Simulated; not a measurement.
**SbPd: a trial structure relaxed**

Where does SbPd go from the start given, structure reported for this formula (P6_3/mmc, No. 194)?

The COD entry's cell or inner coordinates are ideal or old and differ from later refinements, so a difference from it is no clean test against experiment.

Computed with an electronic-structure code (DFT PBE, scalar-relativistic, plane waves, PAW, unless a step's input says otherwise).

## Step 1: Starting point

The structure is hexagonal, space group P6_3/mmc (No. 194). Conventional cell: a = 4.070 Å, b = 4.070 Å, c = 5.582 Å, α = 90.00°, β = 90.00°, γ = 120.00°. Around Sb (site symmetry -6m2) lie 6 Pd at 2.73 Å. Pd (site symmetry -3m) is surrounded by 6 Sb at 2.73 Å and 2 Pd at 2.79 Å.

As a file:

```
Sb Pd
1.0
     4.07000    0.00000    0.00000
    -2.03500    3.52472    0.00000
     0.00000    0.00000    5.58200
Sb Pd
2 2
Direct
  0.33333 0.66667 0.25000
  0.66667 0.33333 0.75000
  0.00000 0.00000 0.00000
  0.00000 0.00000 0.50000
```

## Step 2: Quick check of gap, pressure and forces

File input.yaml:

```yaml
crystal:
  lattice:
    - [4.0699985306, 0.0, 0.0]
    - [-2.0349992653, 3.5247221209, 0.0]
    - [0.0, 0.0, 5.582]
  atoms:
    - { symbol: Sb, position: [0.3333333333, 0.6666666667, 0.25] }
    - { symbol: Sb, position: [0.6666666667, 0.3333333333, 0.75] }
    - { symbol: Pd, position: [0.0, 0.0, 0.0] }
    - { symbol: Pd, position: [0.0, 0.0, 0.5] }
basis:
  ecutwfc: 420
kpoints:
  mp_grid: { grid: [6, 6, 4] }
hamiltonian:
  xc: pbe
scf:
  occupations: { method: gaussian, width: 0.1 }
  lower_state_search: "off"
output:
  forces: true
  stress: true
  eigenvalues: true
```

Command:

```sh
$ dft run input.yaml --threads 1 --pin off --max-ram 2560MiB --backend cpu --events-out ev --progress --plain --runs-dir out
```

Log:

```text
[... 32 lines left out ...]
SCF 1 converged in 6 iterations: F = -26916.307040 eV  dr2 = 2.58e-9
SCF converged after 6 iterations
Free energy (F): -26916.307040 eV
Harris-Foulkes:  -26916.307040 eV  (|F-HF|=1.15e-9)
Internal energy: -26916.300688 eV  (E = F + TS)
E sigma→0 (E₀):  -26916.303864 eV
Entropy (-TS):   -0.006353 eV (-1.588 meV/atom)
Fermi energy:    15.500612 eV
--- Per-component energies (eV) ---
  E_band       = -640.754555
  E_kinetic    = 1448.394574
  E_local      = -7275.244522  (includes V_loc(G=0)·N_el)
  E_nonlocal   = 1161.001026
  E_hartree    = 3149.946870
  E_xc         = -617.270288
  E_vxc        = -620.070849  (∫ρ·V_xc dr)
  E_paw        = -16655.282245  (= ΣΔE_a)
  E_vpaw       = -1654.724424  (= ΣTr[D̂ρ^β])
  E_aug_tail   = 0.000403  (compensation charges beyond the density's cutoff)
  E_ewald      = -8127.846504
  E_smearing   = -0.006353  (= −TS)
  E_closure    = 0.000000  (closes the sum)
  Σ components = -26916.307040   (vs F -26916.307040, Δ=0.00e0)
--- Forces (eV/Å), atoms counted from 1 ---
  atom   1  Sb    -0.00000000     0.00000000     0.00000000
  atom   2  Sb    -0.00000000     0.00000000     0.00000000
  atom   3  Pd     0.00000000    -0.00000000     0.00000000
  atom   4  Pd     0.00000000     0.00000000     0.00000000
  max |Σ_I F_I| component: 2.78e-17 eV/Å
--- Stress (GPa, compression-positive) ---
        6.165858       0.000000       0.000000
        0.000000       6.165858       0.000000
        0.000000       0.000000       6.878341
  P = ⅓ Tr σ = 6.4034 GPa (64.034 kbar)
--- Band table (eV; the first three rows and the last of 21) ---
  k-point 0: bands = ["-69.4524", "-69.4370", "-35.2767", "-35.2176", "-35.2176", "-35.1989", "-35.1989", "-35.0848", "-13.7963", "-13.7963", "-13.7763", "-13.7763", "-13.7743", "-13.7714", "-13.7712", "-13.7712", "-13.7622", "-13.7622", "3.3353", "6.7399", "9.3058", "10.2074", "10.2074", "10.6789", "11.5570", "11.5570", "12.0710", "12.0710", "13.1039", "13.1039", "15.3887", "16.1115", "16.1115", "18.1994", "18.6715", "18.7101", "18.7101", "21.1522", "21.5237", "21.5237"]
  k-point 1: bands = ["-69.4501", "-69.4393", "-35.2488", "-35.2149", "-35.2149", "-35.2016", "-35.2016", "-35.1132", "-13.7926", "-13.7926", "-13.7780", "-13.7780", "-13.7738", "-13.7717", "-13.7707", "-13.7707", "-13.7647", "-13.7647", "3.6292", "5.7633", "10.4248", "10.4248", "10.4361", "10.9579", "11.7158", "11.7158", "11.7374", "11.7374", "12.7194", "12.7194", "14.8840", "16.7609", "16.7609", "16.8430", "18.5229", "18.5229", "19.3613", "21.5966", "21.5966", "21.8796"]
  k-point 2: bands = ["-69.4447", "-69.4447", "-35.2083", "-35.2083", "-35.2083", "-35.2083", "-35.1813", "-35.1813", "-13.7843", "-13.7843", "-13.7843", "-13.7843", "-13.7727", "-13.7727", "-13.7687", "-13.7687", "-13.7687", "-13.7687", "4.4810", "4.4810", "11.0177", "11.0177", "11.0177", "11.0177", "11.3674", "11.3674", "12.1438", "12.1438", "12.1438", "12.1438", "15.0148", "15.0148", "17.8457", "17.8457", "17.8457", "17.8457", "20.9385", "20.9385", "22.0555", "22.0555"]
  k-point 20: bands = ["-69.4446", "-69.4446", "-35.2103", "-35.2103", "-35.2098", "-35.2098", "-35.1810", "-35.1810", "-13.7876", "-13.7876", "-13.7811", "-13.7811", "-13.7691", "-13.7691", "-13.7678", "-13.7678", "-13.7598", "-13.7598", "5.8015", "5.8015", "10.0528", "10.0528", "10.9409", "10.9409", "11.2458", "11.2458", "12.2482", "12.2482", "12.3129", "12.3129", "13.2784", "13.2784", "13.7111", "13.7111", "19.3646", "19.3646", "21.9967", "21.9967", "22.7016", "22.7016"]
```

Wall time 3.6 s (1 thread of Arm Neoverse V1, shared host); peak memory 0.36 GiB.

From the probe: pressure 6.4 GPa, largest force 0.00 eV/Å, gap on this mesh none (metal). With stress or forces this large, a rough relaxation on a coarse mesh goes ahead of the careful one.

## Step 3: Coarse relaxation

Changes to input.yaml since step 2:

```diff
@@ -23 +23,6 @@
   eigenvalues: true
+relax:
+  adjacent_minimum: "off"
+  f_tol: 0.04
+  max_steps: 70
+  cell: { stress_tol: 0.4 }
```

Command:

```sh
$ dft run input.yaml --threads 1 --pin off --max-ram 2560MiB --backend cpu --events-out ev --progress --plain --runs-dir out
```

Log:

```text
Warning: RAYON_NUM_THREADS=1 ignored (pool sized by the plan → 1); use --threads N
Engine: dft, aarch64-unknown-linux-gnu
Pseudopotentials: kind: paw
Pseudopotential: Sb, paw, valence charge 15, recommended cutoff 420 eV (normal), Sb.paw
Pseudopotential: Pd, paw, valence charge 18, recommended cutoff 420 eV (normal), Pd.paw
Functional definition: PBE
  parameter kappa = 0.804
  parameter beta = 0.06672455060314922
  exchange = pbe_x(kappa = kappa, mu = beta*pi^2/3)
  correlation = pbe_c(beta = beta)
Crystal: 4 atoms, lattice volume = 80.077 Å³
Basis set: ecut = 420 eV, 1579 PW (Γ), exchange–correlation on 60×60×80 points (8 copies of the dense FFT grid, shifted against one another)
Bands: 40, of which v1, the nominal top of the filled ones, is band 33 counted from 1 (32 counted from 0)
Symmetry: 24 space group operations
Space group: P63/mmc (ITA 194), of the structure as read, at distance tolerance 4.3e-5 Å
k-points: 21 of 144
Non-local potential: Sb, projectors of the file, l = 0: 2, l = 1: 2, l = 2: 2, l = 3: 2
Non-local potential: Pd, projectors of the file, l = 0: 2, l = 1: 2, l = 2: 2, l = 3: 1
PAW form: soft (Blöchl's): semilocal exchange-correlation on the pseudo side does not see the compensation charge
PAW one-centre angular grid: Sb, 590 points (default); XC on 64 Gauss nodes
PAW one-centre angular grid: Pd, 590 points (default); XC on 64 Gauss nodes
Initial density: superposition of atomic densities (neutral atoms: chi_scale 0, normalization atom), corrected by the library's trained network
Initial wavefunctions: pseudopotential atomic-orbital guess
Functional: x = pbe(κ = 0.804, μ = 0.2195149727645171), c = pbe(β = 0.06672455060314922)
SCF iter   1: F=—  HF=-26916.305939 eV  |F-HF|=—  |Δ(HF+E_count)|=         —  Δρ=3.09e-3  dr2=1.52e-3  ethr=1.77e-3  ⟨swp⟩=6.9  Hψ=3444  notcnv=0  defer=4
preconditioner: auto → LDOS  [metal: Δε(μ)=0.084 eV  Ē_g=18.617 eV  σ=0.100 eV  W_gap=0.39  n_scr=22 (ndim 8)  ℏωp=29.3 eV  f_vac=0.011  D(μ)=1.27/eV (n_scr^D=2)  β→1.0]
SCF iter   2: F=—  HF=-26916.307087 eV  |F-HF|=—  |Δ(HF+E_count)|=   1.15e-3  Δρ=5.35e-4  dr2=1.47e-4  ethr=2.31e-6  ⟨swp⟩=2.5  Hψ=1650  notcnv=0  defer=6
SCF iter   3: F=—  HF=-26916.307040 eV  |F-HF|=—  |Δ(HF+E_count)|=   4.69e-5  Δρ=2.61e-4  dr2=4.44e-5  ethr=2.22e-7  ⟨swp⟩=2.0  Hψ=1480  notcnv=0  defer=6
SCF iter   4: F=—  HF=-26916.307041 eV  |F-HF|=—  |Δ(HF+E_count)|=   6.33e-7  Δρ=4.95e-5  dr2=1.05e-6  ethr=6.73e-8  ⟨swp⟩=2.0  Hψ=1289  notcnv=0  defer=6
iter 5 did not close the SCF: its close was put off for the readings that it lacked (scf_convergence_deferred on its scf_iter line)
SCF iter   5: F=-26916.307040 eV  HF=-26916.307040 eV  |F-HF|=6.15e-8  |Δ(HF+E_count)|=   3.71e-7  Δρ=1.09e-5  dr2=7.80e-8  ethr=1.60e-9  ⟨swp⟩=2.0  Hψ=1420  notcnv=0  defer=6
SCF iter   6: F=-26916.307040 eV  HF=-26916.307040 eV  |F-HF|=1.17e-9  |Δ(HF+E_count)|=   6.25e-9  Δρ=2.27e-6  dr2=2.59e-9  ethr=1.18e-10  ⟨swp⟩=6.5  Hψ=3422  notcnv=0
SCF 1 converged in 6 iterations: F = -26916.307040 eV  dr2 = 2.59e-9
relax step   1: F+E_penalty+E_count = -26916.30704040 eV  Δ(F+E_penalty+E_count) = +0.000e0 eV  max|allowed force component| = 6.939e-18 eV/Å  Δτ_max = 0.0000 Å  P = +6.403 GPa  Ω = 80.077 Å³  (6 SCF iters, dr2 threshold 1.00e-7 eV, accepted)
Crystal: 4 atoms, lattice volume = 90.021 Å³
Basis set: ecut = 420 eV, 1729 PW (Γ), exchange–correlation on 60×60×80 points (8 copies of the dense FFT grid, shifted against one another)
Initial density: handed on by an earlier stage of this run
Initial wavefunctions: those handed on with the density
iter 1 solved again at ethr=7.09e-4 eV; its pass at ethr=3.10e-3 eV (dr2=4.68e-1 eV) is discarded
SCF iter   1: F=—  HF=-26916.370789 eV  |F-HF|=—  |Δ(HF+E_count)|=         —  Δρ=1.72e-2  dr2=4.66e-1  ethr=7.09e-4  ⟨swp⟩=1.2  Hψ=4539  notcnv=0
preconditioner: auto → LDOS  [insulator: Δε(μ)=0.125 eV  Ē_g=7.982 eV  σ=0.100 eV  W_gap=0.62  n_scr=22 (ndim 8)  ℏωp=21.4 eV  f_vac=0.025  D(μ)=1.41/eV (n_scr^D=2)  ε∞_Penn≈8.2  β→1.0]
SCF iter   2: F=—  HF=-26916.339182 eV  |F-HF|=—  |Δ(HF+E_count)|=   3.16e-2  Δρ=1.75e-2  dr2=3.11e-1  ethr=7.06e-4  ⟨swp⟩=2.2  Hψ=1265  notcnv=0
SCF iter   3: F=—  HF=-26916.287098 eV  |F-HF|=—  |Δ(HF+E_count)|=   5.21e-2  Δρ=3.15e-3  dr2=1.14e-2  ethr=4.71e-4  ⟨swp⟩=2.0  Hψ=1333  notcnv=0  defer=51
SCF iter   4: F=—  HF=-26916.285105 eV  |F-HF|=—  |Δ(HF+E_count)|=   1.99e-3  Δρ=3.99e-4  dr2=1.77e-4  ethr=1.73e-5  ⟨swp⟩=2.0  Hψ=984  notcnv=0  defer=51
SCF iter   5: F=—  HF=-26916.285090 eV  |F-HF|=—  |Δ(HF+E_count)|=   1.51e-5  Δρ=5.89e-5  dr2=3.11e-6  ethr=2.68e-7  ⟨swp⟩=2.0  Hψ=1099  notcnv=0  defer=51
SCF iter   6: F=-26916.285090 eV  HF=-26916.285090 eV  |F-HF|=1.30e-8  |Δ(HF+E_count)|=   1.31e-7  Δρ=1.03e-5  dr2=1.13e-7  ethr=6.06e-10  ⟨swp⟩=9.2  Hψ=3886  notcnv=0
SCF 2 converged in 6 iterations: F = -26916.285090 eV  dr2 = 1.13e-7
relax step   2: F+E_penalty+E_count = -26916.28509008 eV  Δ(F+E_penalty+E_count) = +2.195e-2 eV  max|allowed force component| = 3.701e-17 eV/Å  Δτ_max = 0.0000 Å  P = -5.602 GPa  Ω = 90.021 Å³  energy of the carried Pulay correction = -3.940e-3 eV  (6 SCF iters, dr2 threshold 4.00e-7 eV, rejected (line search))
Crystal: 4 atoms, lattice volume = 84.372 Å³
Basis set: ecut = 420 eV, 1639 PW (Γ), exchange–correlation on 60×60×80 points (8 copies of the dense FFT grid, shifted against one another)
iter 1 solved again at ethr=2.02e-4 eV; its pass at ethr=3.10e-3 eV (dr2=1.34e-1 eV) is discarded
SCF iter   1: F=—  HF=-26916.413677 eV  |F-HF|=—  |Δ(HF+E_count)|=         —  Δρ=9.77e-3  dr2=1.34e-1  ethr=2.02e-4  ⟨swp⟩=1.1  Hψ=3919  notcnv=0
preconditioner: auto → LDOS  [metal: Δε(μ)=0.120 eV  Ē_g=8.208 eV  σ=0.100 eV  W_gap=0.49  n_scr=22 (ndim 8)  ℏωp=22.1 eV  f_vac=0.011  D(μ)=1.71/eV (n_scr^D=8)  β→1.0]
SCF iter   2: F=—  HF=-26916.399900 eV  |F-HF|=—  |Δ(HF+E_count)|=   1.38e-2  Δρ=7.70e-3  dr2=4.93e-2  ethr=2.02e-4  ⟨swp⟩=2.0  Hψ=1253  notcnv=0
SCF iter   3: F=—  HF=-26916.390311 eV  |F-HF|=—  |Δ(HF+E_count)|=   9.59e-3  Δρ=1.44e-3  dr2=1.79e-3  ethr=7.47e-5  ⟨swp⟩=2.0  Hψ=1274  notcnv=0
SCF iter   4: F=—  HF=-26916.389954 eV  |F-HF|=—  |Δ(HF+E_count)|=   3.58e-4  Δρ=1.50e-4  dr2=1.66e-5  ethr=2.72e-6  ⟨swp⟩=2.0  Hψ=1041  notcnv=0
SCF iter   5: F=—  HF=-26916.389961 eV  |F-HF|=—  |Δ(HF+E_count)|=   7.20e-6  Δρ=2.66e-5  dr2=3.78e-7  ethr=2.51e-8  ⟨swp⟩=2.1  Hψ=1292  notcnv=0
SCF iter   6: F=—  HF=-26916.389965 eV  |F-HF|=—  |Δ(HF+E_count)|=   4.02e-6  Δρ=3.68e-6  dr2=7.97e-9  ethr=5.73e-10  ⟨swp⟩=2.0  Hψ=1317  notcnv=0
SCF iter   7: F=-26916.389965 eV  HF=-26916.389965 eV  |F-HF|=1.49e-10  |Δ(HF+E_count)|=   8.27e-9  Δρ=7.29e-7  dr2=3.99e-10  ethr=3.88e-12  ⟨swp⟩=8.2  Hψ=3315  notcnv=0
SCF 3 converged in 7 iterations: F = -26916.389965 eV  dr2 = 3.99e-10
relax step   3: F+E_penalty+E_count = -26916.38996488 eV  Δ(F+E_penalty+E_count) = -8.292e-2 eV  max|allowed force component| = 8.327e-17 eV/Å  Δτ_max = 0.0000 Å  P = +0.163 GPa  Ω = 84.372 Å³  energy of the carried Pulay correction = -1.755e-3 eV  (7 SCF iters, accepted)
Crystal: 4 atoms, lattice volume = 84.501 Å³
Basis set: ecut = 420 eV, 1651 PW (Γ), exchange–correlation on 60×60×80 points (8 copies of the dense FFT grid, shifted against one another)
iter 1 solved again at ethr=2.67e-7 eV; its pass at ethr=3.10e-3 eV (dr2=1.76e-4 eV) is discarded
SCF iter   1: F=—  HF=-26916.390467 eV  |F-HF|=—  |Δ(HF+E_count)|=         —  Δρ=4.22e-4  dr2=9.27e-5  ethr=2.67e-7  ⟨swp⟩=3.0  Hψ=3948  notcnv=0
preconditioner: auto → LDOS  [metal: Δε(μ)=0.083 eV  Ē_g=8.258 eV  σ=0.100 eV  W_gap=0.44  n_scr=22 (ndim 8)  ℏωp=22.1 eV  f_vac=0.015  D(μ)=1.44/eV (n_scr^D=2)  β→1.0]
SCF iter   2: F=—  HF=-26916.390475 eV  |F-HF|=—  |Δ(HF+E_count)|=   7.70e-6  Δρ=2.40e-4  dr2=4.84e-5  ethr=1.40e-7  ⟨swp⟩=2.1  Hψ=1427  notcnv=0
SCF iter   3: F=—  HF=-26916.390466 eV  |F-HF|=—  |Δ(HF+E_count)|=   8.77e-6  Δρ=7.78e-5  dr2=4.98e-6  ethr=7.33e-8  ⟨swp⟩=2.0  Hψ=1478  notcnv=0
SCF iter   4: F=-26916.390465 eV  HF=-26916.390465 eV  |F-HF|=1.27e-7  |Δ(HF+E_count)|=   1.01e-6  Δρ=1.35e-5  dr2=1.53e-7  ethr=6.06e-10  ⟨swp⟩=3.6  Hψ=3443  notcnv=0
SCF 4 converged in 4 iterations: F = -26916.390465 eV  dr2 = 1.53e-7
relax step   4: F+E_penalty+E_count = -26916.39046525 eV  Δ(F+E_penalty+E_count) = -5.004e-4 eV  max|allowed force component| = 6.476e-17 eV/Å  Δτ_max = 0.0000 Å  P = +0.019 GPa  Ω = 84.501 Å³  energy of the carried Pulay correction = -1.799e-3 eV  (4 SCF iters, dr2 threshold 4.00e-7 eV, accepted)
Initial wavefunctions: pseudopotential atomic-orbital guess (no wavefunctions were taken with the density)
iter 1 solved again at ethr=8.25e-8 eV; its pass at ethr=3.10e-3 eV (dr2=5.45e-5 eV) is discarded
SCF iter   1: F=—  HF=-26916.391639 eV  |F-HF|=—  |Δ(HF+E_count)|=         —  Δρ=2.42e-4  dr2=1.82e-6  ethr=8.25e-8  ⟨swp⟩=3.6  Hψ=5466  notcnv=0
preconditioner: auto → LDOS  [metal: Δε(μ)=0.081 eV  Ē_g=8.257 eV  σ=0.100 eV  W_gap=0.43  n_scr=22 (ndim 8)  ℏωp=22.1 eV  f_vac=0.015  D(μ)=1.45/eV (n_scr^D=8)  β→1.0]
SCF iter   2: F=—  HF=-26916.391958 eV  |F-HF|=—  |Δ(HF+E_count)|=   3.19e-4  Δρ=1.87e-5  dr2=1.67e-7  ethr=2.75e-9  ⟨swp⟩=2.0  Hψ=1530  notcnv=0
SCF iter   3: F=—  HF=-26916.391958 eV  |F-HF|=—  |Δ(HF+E_count)|=   1.54e-8  Δρ=1.47e-5  dr2=1.74e-7  ethr=2.53e-10  ⟨swp⟩=2.0  Hψ=1532  notcnv=0
SCF iter   4: F=—  HF=-26916.391958 eV  |F-HF|=—  |Δ(HF+E_count)|=   3.43e-8  Δρ=3.61e-6  dr2=1.02e-8  ethr=2.53e-10  ⟨swp⟩=2.2  Hψ=1125  notcnv=0
SCF iter   5: F=-26916.391958 eV  HF=-26916.391958 eV  |F-HF|=1.64e-10  |Δ(HF+E_count)|=   2.40e-9  Δρ=4.98e-7  dr2=1.97e-10  ethr=3.88e-12  ⟨swp⟩=5.8  Hψ=3049  notcnv=0
SCF 5 converged in 5 iterations: F = -26916.391958 eV  dr2 = 1.97e-10
relax step   5: F+E_penalty+E_count = -26916.39195793 eV  Δ(F+E_penalty+E_count) = -1.493e-3 eV  max|allowed force component| = 4.626e-17 eV/Å  Δτ_max = 0.0000 Å  P = -0.004 GPa  Ω = 84.501 Å³  stress off target by 6.80e-2 GPa  SCF on the basis re-selected at this cell (its energy is not comparable with the rows above)  (5 SCF iters)
basis re-selected at this cell: Δ(F+E_penalty+E_count) = -1.493e-3 eV, ΔP = -0.022 GPa vs the last step (what re-selecting the basis moved, of the pressure what is left beyond the Pulay correction that the steps carried, after the strain that the cell walked since its last selection, with what the two solves' SCF thresholds leave and, on support functions, any second-order correction that the steps lacked; it is no measure of the basis error at this ecutwfc). This SCF's stress stands 6.80e-2 GPa from its target on what of the cell is left free (relax.cell.stress_tol is 4.00e-1 GPa) and its largest allowed force component is 4.63e-17 eV/Å (relax.f_tol is 4.00e-2 eV/Å): within both
SCF converged after 5 iterations
Free energy (F): -26916.391958 eV
Harris-Foulkes:  -26916.391958 eV  (|F-HF|=1.64e-10)
Internal energy: -26916.384698 eV  (E = F + TS)
E sigma→0 (E₀):  -26916.388328 eV
Entropy (-TS):   -0.007260 eV (-1.815 meV/atom)
Fermi energy:    14.345322 eV
--- Per-component energies (eV) ---
  E_band       = -701.880690
  E_kinetic    = 1444.030811
  E_local      = -7492.450560  (includes V_loc(G=0)·N_el)
  E_nonlocal   = 1160.515132
  E_hartree    = 3228.428584
  E_xc         = -615.279961
  E_vxc        = -617.316617  (∫ρ·V_xc dr)
  E_paw        = -16654.554448  (= ΣΔE_a)
  E_vpaw       = -1653.518140  (= ΣTr[D̂ρ^β])
  E_aug_tail   = 0.000391  (compensation charges beyond the density's cutoff)
  E_ewald      = -7987.074647
  E_smearing   = -0.007260  (= −TS)
  E_closure    = -0.000000  (closes the sum)
  Σ components = -26916.391958   (vs F -26916.391958, Δ=0.00e0)
--- Forces (eV/Å), atoms counted from 1 ---
  atom   1  Sb    -0.00000000    -0.00000000    -0.00000000
  atom   2  Sb     0.00000000     0.00000000     0.00000000
  atom   3  Pd     0.00000000    -0.00000000     0.00000000
  atom   4  Pd     0.00000000    -0.00000000     0.00000000
  max |Σ_I F_I| component: 4.63e-18 eV/Å
--- Stress (GPa, compression-positive) ---
       -0.039701       0.000000       0.000000
        0.000000      -0.039701       0.000000
        0.000000       0.000000       0.068036
  P = ⅓ Tr σ = -0.0038 GPa (-0.038 kbar)
--- Band table (eV; the first three rows and the last of 21) ---
  k-point 0: bands = ["-70.3471", "-70.3363", "-36.1439", "-36.1064", "-36.1064", "-36.0926", "-36.0926", "-35.9989", "-14.8368", "-14.8368", "-14.8230", "-14.8230", "-14.8194", "-14.8194", "-14.8189", "-14.8173", "-14.8105", "-14.8105", "2.6480", "5.7011", "8.5573", "9.4852", "9.4852", "9.9784", "10.7804", "10.7804", "11.2075", "11.2075", "12.1361", "12.1361", "14.2052", "15.0220", "15.0220", "16.9012", "17.4512", "17.4512", "17.6459", "19.5386", "20.3995", "20.3995"]
  k-point 1: bands = ["-70.3455", "-70.3379", "-36.1228", "-36.1044", "-36.1044", "-36.0947", "-36.0947", "-36.0203", "-14.8340", "-14.8340", "-14.8241", "-14.8241", "-14.8188", "-14.8188", "-14.8186", "-14.8175", "-14.8127", "-14.8127", "2.9199", "4.8680", "9.5655", "9.6855", "9.6855", "10.2224", "10.8981", "10.8981", "10.9214", "10.9214", "11.8027", "11.8027", "13.7495", "15.5517", "15.6142", "15.6142", "17.2669", "17.2669", "18.2891", "20.3441", "20.4616", "20.4616"]
  k-point 2: bands = ["-70.3417", "-70.3417", "-36.0995", "-36.0995", "-36.0995", "-36.0995", "-36.0717", "-36.0717", "-14.8282", "-14.8282", "-14.8282", "-14.8282", "-14.8180", "-14.8180", "-14.8166", "-14.8166", "-14.8166", "-14.8166", "3.7052", "3.7052", "10.2321", "10.2321", "10.2321", "10.2321", "10.5318", "10.5318", "11.2996", "11.2996", "11.2996", "11.2996", "13.8230", "13.8230", "16.6206", "16.6206", "16.6206", "16.6206", "19.7451", "19.7451", "20.8874", "20.8874"]
  k-point 20: bands = ["-70.3416", "-70.3416", "-36.1012", "-36.1012", "-36.1008", "-36.1008", "-36.0715", "-36.0715", "-14.8302", "-14.8302", "-14.8252", "-14.8252", "-14.8173", "-14.8173", "-14.8164", "-14.8164", "-14.8078", "-14.8078", "4.9280", "4.9280", "9.3349", "9.3349", "10.0954", "10.0954", "10.4213", "10.4213", "11.3950", "11.3950", "11.4675", "11.4675", "12.2925", "12.2925", "12.7439", "12.7439", "17.9831", "17.9831", "20.6274", "20.6274", "21.2482", "21.2482"]
--- Relaxed structure (4 steps of the walk, 3 accepted, 1 SCFs on fresh bases) ---
  F+E_penalty+E_count = -26916.39195793 eV   max|allowed force component| = 4.626e-17 eV/Å   (the final SCF, on the basis selected at the relaxed cell)
  cell:  # Å, volume = 84.5006 Å³
    - [4.128578572272604, 0.0, 0.0]
    - [-2.064289286136302, 3.575453925108163, 0.0]
    - [0.0, 0.0, 5.724377014829547]
  atoms:
    - { symbol: Sb, position: [0.33333333333333337, 0.6666666666666669, 0.25] }
    - { symbol: Sb, position: [0.6666666666666667, 0.33333333333333337, 0.7499999999999999] }
    - { symbol: Pd, position: [-5.891602058571938e-35, -5.560109746184064e-35, 0.0] }
    - { symbol: Pd, position: [-5.852216002828424e-35, -5.432045798095372e-35, 0.5] }
```

It took 19 s on 1 thread of Arm Neoverse V1, shared host; peak memory 0.38 GiB.

Step by step:

```csv
step,energy from step 1 (eV/cell),largest force component (eV/Å),pressure (GPa),volume (Å³)
1,0.0000,0.0000,6.40,80.08
2,0.0219,0.0000,-5.60,90.02
3,-0.0829,0.0000,0.16,84.37
4,-0.0834,0.0000,0.02,84.50
5,-0.0849,0.0000,0.00,84.50
```

Step 1 is the start. Step 5 repeats the geometry before it on a plane-wave basis chosen anew for that cell, so its energy need not be comparable with the rows above. Step 2 was tried and not accepted.

|  | before | after | change |
| --- | --- | --- | --- |
| a (Å) | 4.070 | 4.129 | +1.4 % |
| b (Å) | 4.070 | 4.129 | +1.4 % |
| c (Å) | 5.582 | 5.724 | +2.6 % |
| volume (Å³/atom) | 20.02 | 21.13 | +5.5 % |
| shortest distance (Å) | 2.733 | 2.780 | +1.7 % |
| space group (0.01 Å) | P6_3/mmc | P6_3/mmc | same |

The run keeps the 24 symmetry operations of the start, so it could not have lowered the symmetry.

(Part 1 of 2 ends here.)
